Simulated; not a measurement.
# TiAl: a line through a two-coordinate scan

One line of a two-coordinate grid on TiAl (P4/mmm, No. 123; 2 atoms in the cell): strain +e along z and -e/2 along x and y is varied, at amplitude of mode 6 (311 cm⁻¹) = 0.000 Å.

Computed with an electronic-structure code (DFT PBEsol, scalar-relativistic, plane waves, PAW, unless a step's input says otherwise).

4 further runs of the same task are left out: 1 for a known fault of the program, 3 set aside as unsound or not needed.

### 1 The system as given

Symmetry: P4/mmm, No. 123, tetragonal system. The conventional cell has a = 2.795 Å, b = 2.795 Å, c = 4.038 Å, α = 90.00°, β = 90.00°, γ = 90.00°. Around Ti (site symmetry 4/mmm) lie 4 Ti at 2.79 Å and 8 Al at 2.83 Å. Around Al (site symmetry 4/mmm) lie 4 Al at 2.79 Å and 8 Ti at 2.83 Å.

As a file:

```xyz
2
Lattice="2.7947 0.0000 0.0000 0.0000 2.7947 0.0000 0.0000 0.0000 4.0384" Properties=species:S:1:pos:R:3 pbc="T T T"
Ti    0.0000    0.0000    0.0000
Al    1.3974    1.3974    2.0192
```

This cell was relaxed beforehand with the same method: volume 15.77 Å³/atom, gap on the mesh none (metal).

### 2 What is varied

The energy is mapped over a normal mode and a strain (zone-centre modes of the cell shown) (x along [1 0 0], y along [0 1 0], z along [0 0 1] of the conventional cell).

The axes are (1) amplitude of mode 6 (311 cm⁻¹), largest displacement in the unstrained cell: 7 values from −0.141 Å; (2) strain +e along z and -e/2 along x and y: 7 values from −7.00 %.

Nothing else is relaxed (the pattern is fixed in fractional coordinates). Energies count from the relaxed high-symmetry cell. Points are written as (first, second).

The modes come from a phonon run on the reference cell, made beforehand.

The patterns, per unit of each coordinate (Å):

```
atom     x1     y1      z1
 Ti1  0.000  0.000  -0.564
 Al2  0.000  0.000   1.000
```

### 3 Grid point (0.000 Å, −7.00 %)

File input.yaml:

```yaml
crystal:
  lattice:
    - [2.8925580122, 0.0, 0.0]
    - [0.0, 2.8925580122, 0.0]
    - [0.0, 0.0, 3.7556873077]
  atoms:
    - { symbol: Ti, position: [0.0, 0.0, 0.0] }
    - { symbol: Al, position: [0.5, 0.5, 0.5] }
basis:
  ecutwfc: 520.0
kpoints:
  mp_grid: { grid: [16, 16, 12] }
hamiltonian:
  xc: pbesol
  pseudopotentials: { kind: paw, paw: { folder: soft_1 } }
scf:
  occupations: { method: gaussian, width: 0.15 }
output:
  forces: true
  stress: true
  eigenvalues: true
  write_density: true
  write_potential: true
  elf: true
  volumetric_format: npy
```

Launch:

```sh
$ dft run input.yaml --threads 1 --pin off --max-ram 2048MiB --backend cpu --events-out ev --progress --plain --runs-dir out
```

Standard output:

```text
Warning: <dir> the record states the generating functional pbe (its physics header spells it `PBE`), which answers neither for hamiltonian.xc's functional nor for the pbesol family's — results may be inconsistent (PPs are generated against a specific XC)
Warning: <dir> the record states the generating functional pbe (its physics header spells it `PBE`), which answers neither for hamiltonian.xc's functional nor for the pbesol family's — results may be inconsistent (PPs are generated against a specific XC)
Warning: RAYON_NUM_THREADS=1 ignored (pool sized by the plan → 1); use --threads N
Engine: dft, aarch64-unknown-linux-gnu
Pseudopotentials: kind: paw
Pseudopotential: Ti, paw, valence charge 12, recommended cutoff 420 eV (normal), <dir>
Pseudopotential: Al, paw, valence charge 3, recommended cutoff 420 eV (normal), <dir>
Functional definition: PBEsol
  exchange = pbesol_x
  correlation = pbesol_c
Crystal: 2 atoms, lattice volume = 31.423 Å³
Basis set: ecut = 520 eV, 837 PW (Γ), exchange–correlation on 48×48×60 points (8 copies of the dense FFT grid, shifted against one another)
Bands: 12, of which v1, the nominal top of the filled ones, is band 8 counted from 1 (7 counted from 0)
Symmetry: 16 space group operations
Space group: P4/mmm (ITA 123), of the structure as read, at distance tolerance 3.2e-5 Å
k-points: 315 of 3072
Non-local potential: Ti, projectors of the file, l = 0: 3, l = 1: 2, l = 2: 3, l = 3: 1
Non-local potential: Al, projectors of the file, l = 0: 2, l = 1: 2, l = 2: 1
PAW form: soft (Blöchl's): semilocal exchange-correlation on the pseudo side does not see the compensation charge
PAW frozen core: Ti, regenerated for the run's functional, and the local potential with it (the file was generated under x = pbe(κ = 0.804, μ = 0.2195149727645171), c = pbe(β = 0.06672455060314922))
PAW frozen core: Al, regenerated for the run's functional, and the local potential with it (the file was generated under x = pbe(κ = 0.804, μ = 0.2195149727645171), c = pbe(β = 0.06672455060314922))
PAW one-centre angular grid: Ti, 590 points (default); XC on 64 Gauss nodes
PAW one-centre angular grid: Al, 110 points (default); XC on 64 Gauss nodes
Initial density: superposition of atomic densities (chi_scale 0.1, normalization cell, long waves kept (reshape's long-wave potential 0.00 eV rms))
Initial wavefunctions: pseudopotential atomic-orbital guess
Functional: x = pbesol(κ = 0.804, μ = 0.12345679012345678), c = pbesol(β = 0.046)
SCF iter   1: F=—  HF=-2999.479075 eV  |F-HF|=—  |Δ(HF+E_count)|=         —  Δρ=4.51e-2  dr2=6.03e-1  ethr=3.10e-3  ⟨swp⟩=4.8  Hψ=18787  notcnv=0
preconditioner: auto → none  [metal: Δε(μ)=0.009 eV  Ē_g=5.667 eV  σ=0.150 eV  W_gap=0.04  n_scr=6 (ndim 8)  ℏωp=17.5 eV  f_vac=0.000  D(μ)=1.66/eV (n_scr^D=18)  sad-step TF]
SCF iter   2: F=—  HF=-2999.320377 eV  |F-HF|=—  |Δ(HF+E_count)|=   1.59e-1  Δρ=2.46e-2  dr2=1.98e-1  ethr=3.10e-3  ⟨swp⟩=2.0  Hψ=7568  notcnv=0  defer=40
SCF iter   3: F=—  HF=-2999.233358 eV  |F-HF|=—  |Δ(HF+E_count)|=   8.70e-2  Δρ=2.49e-3  dr2=2.33e-3  ethr=1.32e-3  ⟨swp⟩=2.3  Hψ=6452  notcnv=0  defer=41
SCF iter   4: F=—  HF=-2999.232824 eV  |F-HF|=—  |Δ(HF+E_count)|=   5.34e-4  Δρ=7.42e-4  dr2=2.47e-4  ethr=1.55e-5  ⟨swp⟩=2.2  Hψ=5914  notcnv=0  defer=40
SCF iter   5: F=—  HF=-2999.232749 eV  |F-HF|=—  |Δ(HF+E_count)|=   7.51e-5  Δρ=1.34e-4  dr2=7.86e-6  ethr=1.64e-6  ⟨swp⟩=2.5  Hψ=4905  notcnv=0  defer=41
SCF iter   6: F=—  HF=-2999.232759 eV  |F-HF|=—  |Δ(HF+E_count)|=   1.04e-5  Δρ=2.74e-5  dr2=1.93e-7  ethr=5.24e-8  ⟨swp⟩=2.1  Hψ=4880  notcnv=0  defer=42
SCF iter   7: F=-2999.232759 eV  HF=-2999.232759 eV  |F-HF|=6.40e-10  |Δ(HF+E_count)|=   1.37e-8  Δρ=2.49e-6  dr2=1.62e-9  ethr=6.67e-10  ⟨swp⟩=7.8  Hψ=21598  notcnv=0
SCF 1 converged in 7 iterations: F = -2999.232759 eV  dr2 = 1.62e-9
SCF converged after 7 iterations
Free energy (F): -2999.232759 eV
Harris-Foulkes:  -2999.232759 eV  (|F-HF|=6.40e-10)
Internal energy: -2999.211952 eV  (E = F + TS)
E sigma→0 (E₀):  -2999.222356 eV
Entropy (-TS):   -0.020807 eV (-10.403 meV/atom)
Fermi energy:    11.322138 eV
--- Per-component energies (eV) ---
  E_band       = -159.124237
  E_kinetic    = 305.366681
  E_local      = -1096.028706  (includes V_loc(G=0)·N_el)
  E_nonlocal   = 73.162554
  E_hartree    = 455.601174
  E_xc         = -153.432796
  E_vxc        = -175.333075  (∫ρ·V_xc dr)
  E_paw        = -1474.530812  (= ΣΔE_a)
  E_vpaw       = -177.494076  (= ΣTr[D̂ρ^β])
  E_aug_tail   = -0.000028  (compensation charges beyond the density's cutoff)
  E_ewald      = -1109.508543
  E_core_change = 0.158524  (= ΣΔE_core)
  E_smearing   = -0.020807  (= −TS)
  E_closure    = 0.000000  (closes the sum)
  Σ components = -2999.232759   (vs F -2999.232759, Δ=0.00e0)
--- Forces (eV/Å), atoms counted from 1 ---
  atom   1  Ti    -0.00000000     0.00000000     0.00000000
  atom   2  Al     0.00000000     0.00000000     0.00000000
  max |Σ_I F_I| component: 1.97e-31 eV/Å
--- Stress (GPa, compression-positive) ---
       -1.942049       0.000000       0.000000
        0.000000      -1.942049       0.000000
        0.000000       0.000000       4.663785
  P = ⅓ Tr σ = 0.2599 GPa (2.599 kbar)
--- Band table (eV; the first three rows and the last of 315) ---
  k-point 0: bands = ["-45.0209", "-21.5086", "-21.1600", "-21.1600", "2.1621", "9.5750", "10.3572", "12.1343", "13.3428", "13.3428", "14.3317", "18.6990"]
  k-point 1: bands = ["-45.0208", "-21.5113", "-21.1598", "-21.1598", "2.2402", "9.3603", "10.3769", "12.1528", "13.2920", "13.2920", "14.3341", "18.8383"]
  k-point 2: bands = ["-45.0205", "-21.5185", "-21.1595", "-21.1595", "2.4707", "8.7827", "10.4319", "12.2229", "13.1609", "13.1609", "14.3407", "19.2331"]
  k-point 314: bands = ["-44.9294", "-21.4985", "-21.4985", "-21.4462", "8.5676", "8.6675", "8.6675", "12.8225", "13.7047", "14.0186", "15.1747", "15.1747"]
```

Run time: 20 s. Hardware: 1 thread of Arm Neoverse N1, shared host; peak memory 0.41 GiB.

Density in a lattice plane of the grid's cell (edges 2.89 and 3.76 Å, at 0.000 of the third edge), which holds Ti.

Values in e/Å³, 12 rows by 10 columns:
```
 8.95  6.61  2.53  0.66  0.26  0.22  0.26  0.66  2.53  6.61
 3.06  2.13  0.81  0.34  0.22  0.21  0.22  0.34  0.81  2.13
 0.53  0.42  0.27  0.22  0.21  0.21  0.21  0.22  0.27  0.42
 0.17  0.17  0.18  0.19  0.21  0.21  0.21  0.19  0.18  0.17
 0.14  0.15  0.17  0.19  0.21  0.22  0.21  0.19  0.17  0.15
 0.14  0.15  0.17  0.19  0.21  0.22  0.21  0.19  0.17  0.15
 0.14  0.15  0.17  0.19  0.21  0.22  0.21  0.19  0.17  0.15
 0.17  0.17  0.18  0.19  0.21  0.21  0.21  0.19  0.18  0.17
 0.53  0.42  0.27  0.22  0.21  0.21  0.21  0.22  0.27  0.42
 3.06  2.13  0.81  0.34  0.22  0.21  0.22  0.34  0.81  2.13
 8.95  6.61  2.53  0.66  0.26  0.22  0.26  0.66  2.53  6.61
12.20  9.41  3.89  0.93  0.28  0.23  0.28  0.93  3.89  9.41
```
Columns run along the first of these edges and rows up along the second, over one cell in 10 and 12 even steps from the bottom left corner. Atoms in the plane (fractional): Ti at (0.00, 0.00).

ELF in the same plane.

Ten even steps from ' ' (0.10) to '@' (0.74):
```
%%%%@@@@%%++::..::--::..::++%%@@@@%%
@@@@@@@@##--....--==--....--##@@@@@@
@@@@%%**==....::==++==::....==**%%@@
**++==::..  ..--++**++--..  ..::==++
....      ..--++**##**++--..      ..
        ..--++**##%%##**++--..      
    ..::--++**##%%%%%%##**++--::..  
::::--==++**##%%%%@@%%%%##**++==--::
--====++**####%%%%@@%%%%####**++====
======++**##%%%%%%@@%%%%%%##**++====
--====++**####%%%%@@%%%%####**++====
::::--==++**##%%%%@@%%%%##**++==--::
    ..::--++**##%%%%%%##**++--::..  
        ..--++**##%%##**++--..      
....      ..--++**##**++--..      ..
**++==::..  ..--++**++--..  ..::==++
@@@@%%**==....::==++==::....==**%%@@
@@@@@@@@##--....--==--....--##@@@@@@
%%%%@@@@%%++::..::--::..::++%%@@@@%%
**##@@@@@@**::..::--::..::**@@@@@@##
```
Columns run along the first of these edges and rows up along the second, over one cell in 18 and 20 even steps from the bottom left corner. Atoms in the plane (fractional): Ti at (0.00, 0.00).

Both are smooth fields of the valence electrons: close to the nuclei they are not physical.

Maxima of ELF outside the ion cores: 0.74 beside Al, off the lines to its neighbours, 1.3 Å from Al; 0.71 on the Al–Al line, 1.3 Å from Al.

On the map this point reads 50 meV.

### 4 Point (0.000 Å, −4.67 %)

input.yaml, as its differences from that of step 3:

```diff
@@ -2,5 +2,5 @@
   lattice:
-    - [2.8925580122, 0.0, 0.0]
-    - [0.0, 2.8925580122, 0.0]
-    - [0.0, 0.0, 3.7556873077]
+    - [2.8599992675, 0.0, 0.0]
+    - [0.0, 2.8599992675, 0.0]
+    - [0.0, 0.0, 3.849781409]
   atoms:
@@ -21,5 +21 @@
   eigenvalues: true
-  write_density: true
-  write_potential: true
-  elf: true
-  volumetric_format: npy
```

Launch:

```sh
$ dft run input.yaml --threads 1 --pin off --max-ram 2048MiB --backend cpu --events-out ev --progress --plain --runs-dir out
```

Standard output:

```text
Warning: <dir> the record states the generating functional pbe (its physics header spells it `PBE`), which answers neither for hamiltonian.xc's functional nor for the pbesol family's — results may be inconsistent (PPs are generated against a specific XC)
Warning: <dir> the record states the generating functional pbe (its physics header spells it `PBE`), which answers neither for hamiltonian.xc's functional nor for the pbesol family's — results may be inconsistent (PPs are generated against a specific XC)
Warning: RAYON_NUM_THREADS=1 ignored (pool sized by the plan → 1); use --threads N
[... 7 set-up lines as earlier in the session ...]
Crystal: 2 atoms, lattice volume = 31.490 Å³
Basis set: ecut = 520 eV, 855 PW (Γ), exchange–correlation on 48×48×60 points (8 copies of the dense FFT grid, shifted against one another)
Bands: 12, of which v1, the nominal top of the filled ones, is band 8 counted from 1 (7 counted from 0)
[... 2 set-up lines as earlier in the session ...]
k-points: 315 of 3072
[... 10 set-up lines as earlier in the session ...]
SCF iter   1: F=—  HF=-2999.513512 eV  |F-HF|=—  |Δ(HF+E_count)|=         —  Δρ=4.55e-2  dr2=6.18e-1  ethr=3.10e-3  ⟨swp⟩=4.8  Hψ=18743  notcnv=0
preconditioner: auto → none  [metal: Δε(μ)=0.009 eV  Ē_g=5.652 eV  σ=0.150 eV  W_gap=0.04  n_scr=6 (ndim 8)  ℏωp=17.5 eV  f_vac=0.000  D(μ)=1.64/eV (n_scr^D=14)  sad-step TF]
SCF iter   2: F=—  HF=-2999.349757 eV  |F-HF|=—  |Δ(HF+E_count)|=   1.64e-1  Δρ=2.45e-2  dr2=2.03e-1  ethr=3.10e-3  ⟨swp⟩=2.0  Hψ=7570  notcnv=0  defer=41
SCF iter   3: F=—  HF=-2999.260176 eV  |F-HF|=—  |Δ(HF+E_count)|=   8.96e-2  Δρ=2.75e-3  dr2=2.99e-3  ethr=1.35e-3  ⟨swp⟩=2.1  Hψ=6272  notcnv=0  defer=43
SCF iter   4: F=—  HF=-2999.259437 eV  |F-HF|=—  |Δ(HF+E_count)|=   7.39e-4  Δρ=7.59e-4  dr2=2.51e-4  ethr=2.00e-5  ⟨swp⟩=2.2  Hψ=6090  notcnv=0  defer=42
SCF iter   5: F=—  HF=-2999.259373 eV  |F-HF|=—  |Δ(HF+E_count)|=   6.44e-5  Δρ=2.46e-4  dr2=3.11e-5  ethr=1.68e-6  ⟨swp⟩=1.8  Hψ=4585  notcnv=0  defer=42
SCF iter   6: F=—  HF=-2999.259361 eV  |F-HF|=—  |Δ(HF+E_count)|=   1.16e-5  Δρ=6.50e-5  dr2=1.70e-6  ethr=2.07e-7  ⟨swp⟩=2.4  Hψ=4781  notcnv=0  defer=42
SCF iter   7: F=-2999.259361 eV  HF=-2999.259361 eV  |F-HF|=1.71e-8  |Δ(HF+E_count)|=   5.25e-7  Δρ=8.66e-6  dr2=2.83e-8  ethr=6.67e-10  ⟨swp⟩=3.1  Hψ=13312  notcnv=0
the search or the solves at the SCF's close seem to have found levels that the self-consistency loop had missed (the run counts 2). By its estimate they hold under 1e-12 electrons; where the run keeps them, the occupations were computed again with them
SCF 1 converged in 7 iterations: F = -2999.259361 eV  dr2 = 2.83e-8
SCF converged after 7 iterations
Free energy (F): -2999.259361 eV
Harris-Foulkes:  -2999.259361 eV  (|F-HF|=1.71e-8)
Internal energy: -2999.239085 eV  (E = F + TS)
E sigma→0 (E₀):  -2999.249223 eV
Entropy (-TS):   -0.020276 eV (-10.138 meV/atom)
Fermi energy:    11.264474 eV
--- Per-component energies (eV) ---
  E_band       = -159.606227
  E_kinetic    = 305.296398
  E_local      = -1104.768465  (includes V_loc(G=0)·N_el)
  E_nonlocal   = 73.110825
  E_hartree    = 459.767400
  E_xc         = -153.414471
  E_vxc        = -175.310127  (∫ρ·V_xc dr)
  E_paw        = -1474.510590  (= ΣΔE_a)
  E_vpaw       = -177.469913  (= ΣTr[D̂ρ^β])
  E_aug_tail   = -0.000029  (compensation charges beyond the density's cutoff)
  E_ewald      = -1104.878678
  E_core_change = 0.158524  (= ΣΔE_core)
  E_smearing   = -0.020276  (= −TS)
  E_closure    = -0.000000  (closes the sum)
  Σ components = -2999.259361   (vs F -2999.259361, Δ=0.00e0)
--- Forces (eV/Å), atoms counted from 1 ---
  atom   1  Ti    -0.00000000    -0.00000000     0.00000000
  atom   2  Al     0.00000000     0.00000000     0.00000000
  max |Σ_I F_I| component: 4.93e-32 eV/Å
--- Stress (GPa, compression-positive) ---
       -1.478026       0.000000       0.000000
        0.000000      -1.478026       0.000000
        0.000000       0.000000       3.179221
  P = ⅓ Tr σ = 0.0744 GPa (0.744 kbar)
--- Band table (eV; the first three rows and the last of 315) ---
  k-point 0: bands = ["-45.0638", "-21.5636", "-21.1724", "-21.1724", "2.1193", "9.4602", "10.3431", "11.6655", "13.3490", "13.3490", "14.4121", "18.4009"]
  k-point 1: bands = ["-45.0637", "-21.5657", "-21.1723", "-21.1723", "2.1929", "9.2215", "10.3596", "11.7271", "13.3076", "13.3076", "14.4139", "18.6505"]
  k-point 2: bands = ["-45.0635", "-21.5714", "-21.1721", "-21.1721", "2.4099", "8.6139", "10.4054", "11.8689", "13.1999", "13.1999", "14.4187", "19.3038"]
  k-point 314: bands = ["-44.9607", "-21.5457", "-21.5457", "-21.4835", "8.5664", "8.7206", "8.7206", "12.9052", "13.5714", "13.9570", "15.2547", "15.2547"]
```

Wall time 19 s (1 thread of Arm Neoverse N1, shared host); peak memory 0.42 GiB.

Energy on the map's scale: 23 meV.

### 5 The run at (0.000 Å, −2.33 %)

input.yaml, as its differences from that of step 4:

```diff
@@ -2,5 +2,5 @@
   lattice:
-    - [2.8599992675, 0.0, 0.0]
-    - [0.0, 2.8599992675, 0.0]
-    - [0.0, 0.0, 3.849781409]
+    - [2.8273007856, 0.0, 0.0]
+    - [0.0, 2.8273007856, 0.0]
+    - [0.0, 0.0, 3.9442793477]
   atoms:
```

Launch:

```sh
$ dft run input.yaml --threads 1 --pin off --max-ram 2048MiB --backend cpu --events-out ev --progress --plain --runs-dir out
```

Standard output:

```text
[... 34 lines left out ...]
SCF 1 converged in 7 iterations: F = -2999.276389 eV  dr2 = 4.33e-9
SCF converged after 7 iterations
Free energy (F): -2999.276389 eV
Harris-Foulkes:  -2999.276389 eV  (|F-HF|=1.65e-9)
Internal energy: -2999.256154 eV  (E = F + TS)
E sigma→0 (E₀):  -2999.266271 eV
Entropy (-TS):   -0.020235 eV (-10.118 meV/atom)
Fermi energy:    11.217961 eV
--- Per-component energies (eV) ---
  E_band       = -159.919507
  E_kinetic    = 305.256882
  E_local      = -1114.133022  (includes V_loc(G=0)·N_el)
  E_nonlocal   = 73.072667
  E_hartree    = 464.320004
  E_xc         = -153.406122
  E_vxc        = -175.300442  (∫ρ·V_xc dr)
  E_paw        = -1474.498304  (= ΣΔE_a)
  E_vpaw       = -177.455666  (= ΣTr[D̂ρ^β])
  E_aug_tail   = -0.000029  (compensation charges beyond the density's cutoff)
  E_ewald      = -1100.026753
  E_core_change = 0.158524  (= ΣΔE_core)
  E_smearing   = -0.020235  (= −TS)
  E_closure    = 0.000000  (closes the sum)
  Σ components = -2999.276389   (vs F -2999.276389, Δ=0.00e0)
--- Forces (eV/Å), atoms counted from 1 ---
  atom   1  Ti    -0.00000000    -0.00000000     0.00000000
  atom   2  Al     0.00000000     0.00000000     0.00000000
  max |Σ_I F_I| component: 4.19e-31 eV/Å
--- Stress (GPa, compression-positive) ---
       -0.847744       0.000000       0.000000
        0.000000      -0.847744       0.000000
        0.000000       0.000000       1.751349
  P = ⅓ Tr σ = 0.0186 GPa (0.186 kbar)
--- Band table (eV; the first three rows and the last of 315) ---
  k-point 0: bands = ["-45.0957", "-21.6022", "-21.1736", "-21.1736", "2.0824", "9.3513", "10.3274", "11.2389", "13.3789", "13.3789", "14.5012", "17.9744"]
  k-point 1: bands = ["-45.0957", "-21.6039", "-21.1735", "-21.1735", "2.1518", "9.0875", "10.3410", "11.3419", "13.3455", "13.3455", "14.5025", "18.2028"]
  k-point 2: bands = ["-45.0955", "-21.6084", "-21.1734", "-21.1734", "2.3560", "8.4542", "10.3786", "11.5466", "13.2576", "13.2576", "14.5061", "18.8113"]
  k-point 314: bands = ["-44.9791", "-21.5852", "-21.5852", "-21.5050", "8.5683", "8.7926", "8.7926", "13.0186", "13.4657", "13.9190", "15.3553", "15.3553"]
```

Run time: 16 s. Hardware: 1 thread of Arm Neoverse N1, shared host; peak memory 0.41 GiB.

That is 6 meV from the zero.

### 6 Grid point (0.000 Å, 2.33 %)

input.yaml, as its differences from that of step 5:

```diff
@@ -2,5 +2,5 @@
   lattice:
-    - [2.8273007856, 0.0, 0.0]
-    - [0.0, 2.8273007856, 0.0]
-    - [0.0, 0.0, 3.9442793477]
+    - [2.762183296, 0.0, 0.0]
+    - [0.0, 2.762183296, 0.0]
+    - [0.0, 0.0, 4.1324675505]
   atoms:
```

Launch:

```sh
$ dft run input.yaml --threads 1 --pin off --max-ram 2048MiB --backend cpu --events-out ev --progress --plain --runs-dir out
```

Standard output:

```text
[... 34 lines left out ...]
SCF 1 converged in 7 iterations: F = -2999.274685 eV  dr2 = 4.80e-10
SCF converged after 7 iterations
Free energy (F): -2999.274685 eV
Harris-Foulkes:  -2999.274685 eV  (|F-HF|=1.00e-10)
Internal energy: -2999.253670 eV  (E = F + TS)
E sigma→0 (E₀):  -2999.264177 eV
Entropy (-TS):   -0.021014 eV (-10.507 meV/atom)
Fermi energy:    11.205138 eV
--- Per-component energies (eV) ---
  E_band       = -159.665262
  E_kinetic    = 305.400110
  E_local      = -1135.321584  (includes V_loc(G=0)·N_el)
  E_nonlocal   = 73.092648
  E_hartree    = 475.023360
  E_xc         = -153.426094
  E_vxc        = -175.330313  (∫ρ·V_xc dr)
  E_paw        = -1474.545678  (= ΣΔE_a)
  E_vpaw       = -177.552629  (= ΣTr[D̂ρ^β])
  E_aug_tail   = -0.000026  (compensation charges beyond the density's cutoff)
  E_ewald      = -1089.634930
  E_core_change = 0.158524  (= ΣΔE_core)
  E_smearing   = -0.021014  (= −TS)
  E_closure    = -0.000000  (closes the sum)
  Σ components = -2999.274685   (vs F -2999.274685, Δ=0.00e0)
--- Forces (eV/Å), atoms counted from 1 ---
  atom   1  Ti    -0.00000000    -0.00000000     0.00000000
  atom   2  Al     0.00000000     0.00000000     0.00000000
  max |Σ_I F_I| component: 7.40e-32 eV/Å
--- Stress (GPa, compression-positive) ---
        1.178598       0.000000       0.000000
        0.000000       1.178598       0.000000
        0.000000       0.000000      -2.210936
  P = ⅓ Tr σ = 0.0488 GPa (0.488 kbar)
--- Band table (eV; the first three rows and the last of 315) ---
  k-point 0: bands = ["-45.0827", "-21.5901", "-21.0989", "-21.0989", "2.0201", "9.1712", "10.3195", "10.5041", "13.5368", "13.5368", "14.7448", "17.1746"]
  k-point 1: bands = ["-45.0826", "-21.5912", "-21.0989", "-21.0989", "2.0817", "8.8480", "10.3285", "10.6942", "13.5150", "13.5150", "14.7455", "17.3675"]
  k-point 2: bands = ["-45.0825", "-21.5941", "-21.0988", "-21.0988", "2.2621", "8.1726", "10.3535", "11.0070", "13.4570", "13.4570", "14.7473", "17.8955"]
  k-point 314: bands = ["-44.9325", "-21.6003", "-21.6003", "-21.4583", "8.5917", "8.9939", "8.9939", "13.3150", "13.3720", "13.9010", "15.6226", "15.6226"]
```

Wall time 15 s (1 thread of Arm Neoverse N1, shared host); peak memory 0.42 GiB.

On the map this point reads 8 meV.

[end of part 1 of 2]
